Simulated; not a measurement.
# C2H8ClInSe: single points with varied inputs, part 2 of 2

Gaussian basis; the settings change from run to run. Earlier steps stand in the parts before.

## (6) CAM-B3LYP/def2-SVPD

Set apart from the defaults: multiplicity 3, relativity set to scalar, the search for lower states set to full.

in.yaml

```yaml
crystal:
  periodic: [false, false, false]
  atoms:
    - {symbol: C, position_ang: [-1.752517, -1.119983, 0.952712]}
    - {symbol: In, position_ang: [-0.327935, -0.192007, -0.349952]}
    - {symbol: C, position_ang: [1.496294, -0.721927, -1.341684]}
    - {symbol: Cl, position_ang: [-1.345669, 1.691078, -1.457305]}
    - {symbol: Se, position_ang: [0.806747, 1.773339, 1.628164]}
    - {symbol: H, position_ang: [-1.255831, -1.661105, 1.758872]}
    - {symbol: H, position_ang: [-2.403348, -0.353780, 1.374134]}
    - {symbol: H, position_ang: [-2.366094, -1.821912, 0.385599]}
    - {symbol: H, position_ang: [1.932327, 0.173194, -1.785555]}
    - {symbol: H, position_ang: [1.290828, -1.439219, -2.137980]}
    - {symbol: H, position_ang: [2.207184, -1.169597, -0.645860]}
    - {symbol: H, position_ang: [1.878036, 2.143677, 0.694977]}
    - {symbol: H, position_ang: [-0.139621, 2.663542, 0.938579]}
basis:
  gaussian: {orbitals: def2-SVPD}
magnetization: {spin_polarized: true, initial_magnetization: 2}
hamiltonian: {xc: {name: CAM-B3LYP}, pseudopotentials: {relativity: scalar}}
scf: {lower_state_search: full}
output: {forces: true}
```

Command:

```sh
$ dft run in.yaml --threads 4 --pin off --events-out ev --progress --plain --max-ram 11315MiB
```

Output:

```text
Functional definition: CAM-B3LYP
  name "CAM-B3LYP"
  cite "Yanai, Tew & Handy, Chem. Phys. Lett. 393, 51 (2004) doi:10.1016/j.cplett.2004.06.011"
  cite "Iikura, Tsuneda, Yanai & Hirao, J. Chem. Phys. 115, 3540 (2001) doi:10.1063/1.1383587"
  cite "Becke, Phys. Rev. A 38, 3098 (1988) doi:10.1103/PhysRevA.38.3098"
  cite "Lee, Yang & Parr, Phys. Rev. B 37, 785 (1988) doi:10.1103/PhysRevB.37.785"
  cite "Vosko, Wilk & Nusair, Can. J. Phys. 58, 1200 (1980) doi:10.1139/p80-159"
  parameter alpha = 0.19
  parameter beta = 0.46
  parameter omega = 0.33/bohr
  parameter ac = 0.81
  # Exact exchange under (alpha + beta erf(omega r))/r, Becke's under what is left of 1/r.
  exchange = (1 - alpha - beta)*b88_x + beta*b88_x_sr(omega) + alpha*exact_x + beta*exact_x_lr(omega)
  correlation = (1 - ac)*vwn5_c + ac*lyp_c
2098 factors; integrals over basis functions are off by at most 1.1e-3 eV
759 factors; integrals over basis functions are off by at most 2.5e-5 eV
mean field evaluation 1: about -85853.8807 eV, gradient 4.5e1 eV
mean field evaluation 2: about -85853.9254 eV, gradient 4.5e1 eV
mean field evaluation 4: about -85863.3520 eV, gradient 1.5e1 eV
mean field evaluation 8: about -85866.3085 eV, gradient 1.3e0 eV
mean field evaluation 16: about -85866.8198 eV, gradient 4.8e-1 eV
mean field evaluation 32: about -85866.7430 eV, gradient 1.3e0 eV
mean field evaluation 64: about -85852.4379 eV, gradient 3.0e1 eV
mean field evaluation 96: about -85866.6616 eV, gradient 7.4e-1 eV
mean field evaluation 128: about -85866.6937 eV, gradient 1.6e-5 eV
mean field evaluation 160: about -85866.8253 eV, gradient 1.7e-4 eV
mean field -85866.82528544 eV, -3155.5476266152 hartree, gradient 1.7e-5 eV, S^2 2.007076; 10 other end points of the search recorded, 0 dependent functions left out
the calculation of the forces begins
reference -85866.82546327 eV, -3155.5476331504 hartree; 47, 45 occupied and 157, 159 virtual orbitals, 2098 factors
Total energy: -85866.82546327 eV, -3155.5476331504 hartree
Relativity: scalar
Atom 0 at    -1.752517    -1.119983     0.952712 Å, force     0.105420     0.121691     0.014958 eV/Å
Atom 1 at    -0.327935    -0.192007    -0.349952 Å, force    -0.335450    -0.610308    -0.276411 eV/Å
Atom 2 at     1.496294    -0.721927    -1.341684 Å, force     0.053081     0.210913     0.186680 eV/Å
Atom 3 at    -1.345669     1.691078    -1.457305 Å, force     0.019531     0.117551     0.034029 eV/Å
Atom 4 at     0.806747     1.773339     1.628164 Å, force    -1.654542    -2.710157     3.986050 eV/Å
Atom 5 at    -1.255831    -1.661105     1.758872 Å, force     0.094557    -0.091631     0.169287 eV/Å
Atom 6 at    -2.403348    -0.353780     1.374134 Å, force    -0.108606     0.138828     0.094727 eV/Å
Atom 7 at    -2.366094    -1.821912     0.385599 Å, force    -0.107442    -0.162674    -0.189511 eV/Å
Atom 8 at     1.932327     0.173194    -1.785555 Å, force     0.117423     0.157196    -0.075248 eV/Å
Atom 9 at     1.290828    -1.439219    -2.137980 Å, force    -0.167240    -0.165545    -0.144852 eV/Å
Atom 10 at     2.207184    -1.169597    -0.645860 Å, force     0.153249    -0.075360     0.126258 eV/Å
Atom 11 at     1.878036     2.143677     0.694977 Å, force     2.036474     1.666370    -2.649567 eV/Å
Atom 12 at    -0.139621     2.663542     0.938579 Å, force    -0.206455     1.403127    -1.276400 eV/Å
Dipole moment:     0.319759    -0.461773     0.373798 e Å
```

Wall time 93 s (4 threads of Arm Neoverse V1, shared host); peak memory 2 GiB.

Largest force 5.096 eV/Å, dipole 3.24 D, ⟨S²⟩ 2.007.

## (7) MP2/x2c-TZVPPall

Options: atoms shaken by 0.15 Å.

in.yaml

```yaml
crystal:
  periodic: [false, false, false]
  atoms:
    - {symbol: C, position_ang: [-1.941754, -0.970016, 0.952325]}
    - {symbol: In, position_ang: [-0.480562, -0.107049, -0.107843]}
    - {symbol: C, position_ang: [1.512442, -0.687205, -1.428483]}
    - {symbol: Cl, position_ang: [-1.276635, 1.764485, -1.476479]}
    - {symbol: Se, position_ang: [0.964026, 1.747897, 1.559470]}
    - {symbol: H, position_ang: [-1.387802, -1.746530, 1.982151]}
    - {symbol: H, position_ang: [-2.406186, -0.220285, 1.438180]}
    - {symbol: H, position_ang: [-2.447074, -1.640765, 0.480150]}
    - {symbol: H, position_ang: [1.904041, 0.183302, -1.651639]}
    - {symbol: H, position_ang: [1.107090, -1.203684, -2.420847]}
    - {symbol: H, position_ang: [2.161854, -1.191638, -0.725241]}
    - {symbol: H, position_ang: [1.730345, 2.101948, 0.663212]}
    - {symbol: H, position_ang: [-0.313278, 2.812104, 1.104191]}
basis:
  gaussian: {orbitals: x2c-TZVPPall}
hamiltonian: {xc: {name: HF}}
correlation: {method: mp2}
```

Launched as before.

Output:

```text
Functional definition: HF
  name "HF"
  cite "Fock, Z. Phys. 61, 126 (1930) doi:10.1007/BF01340294"
  parent pbe
  exchange = exact_x
  correlation = 0
2127 factors; integrals over basis functions are off by at most 8.7e-4 eV
mean field evaluation 1: about -240754.1611 eV, gradient 4.1e1 eV
mean field evaluation 2: about -240754.2905 eV, gradient 4.1e1 eV
mean field evaluation 4: about -240759.1136 eV, gradient 4.0e0 eV
mean field evaluation 8: about -240759.1969 eV, gradient 3.6e-1 eV
mean field evaluation 16: about -240759.1979 eV, gradient 1.6e-6 eV
mean field -240759.19793287 eV, -8847.7373315874 hartree, gradient 1.6e-6 eV, S^2 0.000000; 0 other end points of the search recorded, 0 dependent functions left out
34 core orbitals not correlated: weight in the atoms' cores, before any rotation towards them, 1.000 or more for the frozen orbitals, at most 0.000 for the correlated occupied ones
reference -240759.19793287 eV, -8847.7373315874 hartree; 26, 26 occupied and 264, 264 virtual orbitals, 2127 factors
second order -31.85839559 eV of doubles, -0.00000000 eV of singles
Total energy: -240791.05632846 eV, -8848.9081060308 hartree
Relativity: scalar
```

Wall time 18 s (4 threads of Arm Neoverse V1, shared host); peak memory 1.2 GiB.

## (8) RPBE/def2-mTZVP

This run has multiplicity 3, restricted open-shell orbitals, finite nuclei, the search for lower states set to off.

in.yaml

```yaml
crystal:
  periodic: [false, false, false]
  atoms:
    - {symbol: C, position_ang: [-1.752517, -1.119983, 0.952712]}
    - {symbol: In, position_ang: [-0.327935, -0.192007, -0.349952]}
    - {symbol: C, position_ang: [1.496294, -0.721927, -1.341684]}
    - {symbol: Cl, position_ang: [-1.345669, 1.691078, -1.457305]}
    - {symbol: Se, position_ang: [0.806747, 1.773339, 1.628164]}
    - {symbol: H, position_ang: [-1.255831, -1.661105, 1.758872]}
    - {symbol: H, position_ang: [-2.403348, -0.353780, 1.374134]}
    - {symbol: H, position_ang: [-2.366094, -1.821912, 0.385599]}
    - {symbol: H, position_ang: [1.932327, 0.173194, -1.785555]}
    - {symbol: H, position_ang: [1.290828, -1.439219, -2.137980]}
    - {symbol: H, position_ang: [2.207184, -1.169597, -0.645860]}
    - {symbol: H, position_ang: [1.878036, 2.143677, 0.694977]}
    - {symbol: H, position_ang: [-0.139621, 2.663542, 0.938579]}
basis:
  gaussian: {orbitals: def2-mTZVP, nuclear_model: gaussian}
magnetization: {spin_polarized: false, initial_magnetization: 2}
hamiltonian: {xc: {name: RPBE}}
scf: {lower_state_search: off}
```

Same command.

Output, shortened:

```text
Functional definition: RPBE
  name "RPBE"
  cite "Hammer, Hansen & Nørskov, Phys. Rev. B 59, 7413 (1999) doi:10.1103/PhysRevB.59.7413"
  cite "Perdew, Burke & Ernzerhof, Phys. Rev. Lett. 77, 3865 (1996) doi:10.1103/PhysRevLett.77.3865"
[...]
1683 factors; their error is unknown
[...]
mean field -85244.59180377 eV, -3132.6809679291 hartree, gradient 1.2e-6 eV, S^2 2.000000; 0 other end points of the search recorded, 0 dependent functions left out
reference -85244.59187076 eV, -3132.6809703907 hartree; 47, 45 occupied and 109, 111 virtual orbitals, 1683 factors
Total energy: -85244.59187076 eV, -3132.6809703907 hartree
Checks for a lower state left out: stability, starts, cluster_reference, orbital_swaps, neighbouring_geometries, increment
```

It took 8 s on 4 threads of Arm Neoverse V1, shared host; peak memory 0.47 GiB.

## (9) B97M-V/def2-mTZVPP

Options: charge +1, multiplicity 2.

in.yaml: that of step 8 with these lines changed.

```diff
@@ -17,5 +17,6 @@
 basis:
-  gaussian: {orbitals: def2-mTZVP, nuclear_model: gaussian}
-magnetization: {spin_polarized: false, initial_magnetization: 2}
-hamiltonian: {xc: {name: RPBE}}
-scf: {lower_state_search: off}
+  gaussian: {orbitals: def2-mTZVPP}
+total_charge: 1
+magnetization: {spin_polarized: true, initial_magnetization: 1}
+hamiltonian: {xc: {name: B97M-V}}
+output: {forces: true}
```

Same command.

Output, shortened:

```text
Functional definition: B97M-V
  name "B97M-V"
  cite "Mardirossian & Head-Gordon, J. Chem. Phys. 142, 074111 (2015) doi:10.1063/1.4907719"
  cite "Becke, J. Chem. Phys. 107, 8554 (1997) doi:10.1063/1.475007"
  cite "Vydrov & Van Voorhis, J. Chem. Phys. 133, 244103 (2010) doi:10.1063/1.3521275"
  # Of w^i u^j: cxij and so on, Table III.
[...]
  gx(w, u) = cx00 + cx01*u + cx02*u^2 + (cx10 + cx11*u)*w
  gss(w, u) = css00 + css02*u^2 + css10*w + (css32*w^3 + css42*w^4)*u^2
  gos(w, u) = cos00 + cos01*u + cos03*u^3 + cos10*w + cos32*w^3*u^2
[...]
      + integral(e_c_pw_mod_opposite_spin*gos(b97_w_opposite, b97_u_opposite)) + vv10(b, c)
1828 factors; their error is unknown
[...]
mean field -85229.46302833 eV, -3132.1249956861 hartree, gradient 6.4e-6 eV, S^2 0.756197; 6 other end points of the search recorded, 0 dependent functions left out
[...]
Atom 3 at    -1.345669     1.691078    -1.457305 Å, force    -0.011834    -0.211966    -0.059148 eV/Å
Atom 4 at     0.806747     1.773339     1.628164 Å, force    -0.071048    -0.058684    -0.296196 eV/Å
Atom 5 at    -1.255831    -1.661105     1.758872 Å, force     0.269579     0.176958    -0.258596 eV/Å
Atom 6 at    -2.403348    -0.353780     1.374134 Å, force     0.317220     0.266866    -0.273569 eV/Å
Atom 7 at    -2.366094    -1.821912     0.385599 Å, force     0.235439     0.143278    -0.156000 eV/Å
Atom 8 at     1.932327     0.173194    -1.785555 Å, force    -0.405853     0.160229     0.236471 eV/Å
Atom 9 at     1.290828    -1.439219    -2.137980 Å, force    -0.326243     0.086550     0.192764 eV/Å
Atom 10 at     2.207184    -1.169597    -0.645860 Å, force    -0.374929     0.112622     0.192998 eV/Å
Atom 11 at     1.878036     2.143677     0.694977 Å, force    -0.021539     0.005303     0.086640 eV/Å
Atom 12 at    -0.139621     2.663542     0.938579 Å, force     0.110058     0.038575     0.165490 eV/Å
Dipole moment:     0.315641    -0.608910     0.092741 e Å
```

Wall time 79 s (4 threads of Arm Neoverse V1, shared host); peak memory 0.92 GiB.

Largest force 2.115 eV/Å, ⟨S²⟩ 0.756.

## (10) wB97M-V/def2-mTZVP

Set apart from the defaults: atoms shaken by 0.03 Å, high accuracy.

in.yaml

```yaml
crystal:
  periodic: [false, false, false]
  atoms:
    - {symbol: C, position_ang: [-1.694124, -1.141740, 0.952823]}
    - {symbol: In, position_ang: [-0.317963, -0.179977, -0.363679]}
    - {symbol: C, position_ang: [1.492473, -0.727783, -1.340549]}
    - {symbol: Cl, position_ang: [-1.313012, 1.684622, -1.384816]}
    - {symbol: Se, position_ang: [0.901308, 1.782388, 1.626257]}
    - {symbol: H, position_ang: [-1.281537, -1.622248, 1.718437]}
    - {symbol: H, position_ang: [-2.424849, -0.368438, 1.341197]}
    - {symbol: H, position_ang: [-2.364476, -1.816394, 0.350095]}
    - {symbol: H, position_ang: [1.980077, 0.161054, -1.818785]}
    - {symbol: H, position_ang: [1.321628, -1.450944, -2.148177]}
    - {symbol: H, position_ang: [2.144845, -1.200372, -0.666339]}
    - {symbol: H, position_ang: [1.881473, 2.123952, 0.743318]}
    - {symbol: H, position_ang: [-0.114170, 2.606505, 0.925795]}
basis:
  gaussian: {orbitals: def2-mTZVP}
hamiltonian: {xc: {name: wB97M-V}}
accuracy: high
```

The command is unchanged.

Output, shortened:

```text
Functional definition: wB97M-V
  name "wB97M-V"
  cite "Mardirossian & Head-Gordon, J. Chem. Phys. 144, 214110 (2016) doi:10.1063/1.4952647"
  cite "Becke, J. Chem. Phys. 107, 8554 (1997) doi:10.1063/1.475007"
  cite "Vydrov & Van Voorhis, J. Chem. Phys. 133, 244103 (2010) doi:10.1063/1.3521275"
  # Of w^i u^j: cxij and so on, Table III.
[...]
  gx(w, u) = 1 - cx + cx01*u + cx10*w
  gss(w, u) = css00 + css04*u^4 + css10*w + css20*w^2 + css43*w^4*u^3
  gos(w, u) = cos00 + cos10*w + (cos20 + cos21*u)*w^2 + (cos60 + cos61*u)*w^6
[...]
      + integral(e_c_pw_mod_opposite_spin*gos(b97_w_opposite, b97_u_opposite)) + vv10(b, c)
3224 factors; integrals over basis functions are off by at most 2.9e-8 eV
604 factors; integrals over basis functions are off by at most 2.1e-9 eV
[...]
mean field -85245.19138264 eV, -3132.7030020458 hartree, gradient 5.7e-8 eV, S^2 0.000000; 0 other end points of the search recorded, 0 dependent functions left out
reference -85245.19139087 eV, -3132.7030023483 hartree; 46, 46 occupied and 110, 110 virtual orbitals, 3224 factors
Total energy: -85245.19139087 eV, -3132.7030023483 hartree
```

It took 67 s on 4 threads of Arm Neoverse V1, shared host; peak memory 1.6 GiB.

## (11) The runs in one table

```
              level  charge  multiplicity  geometry  functions  energy (eV)  time
  B97M-V/def2-TZVPP       0             1    shaken        314   -85238.539  21 s
B2GP-PLYP/def2-SVPD       0             1    shaken        204   -85204.157  25 s
   wB97X/def2-mTZVP       0             1    shaken        156   -85254.224  12 s
       HF/def2-SVPD       1             2   relaxed        204   -85122.390  83 s
CAM-B3LYP/def2-SVPD       0             3   relaxed        204   -85866.825  93 s
   MP2/x2c-TZVPPall       0             1    shaken        324  -240791.056  18 s
    RPBE/def2-mTZVP       0             3   relaxed        156   -85244.592   8 s
 B97M-V/def2-mTZVPP       1             2   relaxed        177   -85229.463  79 s
 wB97M-V/def2-mTZVP       0             1    shaken        156   -85245.191  67 s
```

## (12) Results

This closing draws on all 2 parts.

```
quantity                      value
    runs                          9
quickest       RPBE/def2-mTZVP, 8 s
 slowest  CAM-B3LYP/def2-SVPD, 93 s
```

What this shows: The runs differ in state or geometry as well as level, so their energies can't be set against each other. CAM-B3LYP/def2-SVPD took 12 times as long as RPBE/def2-mTZVP. The jobs differ in tasks and options as well as level.
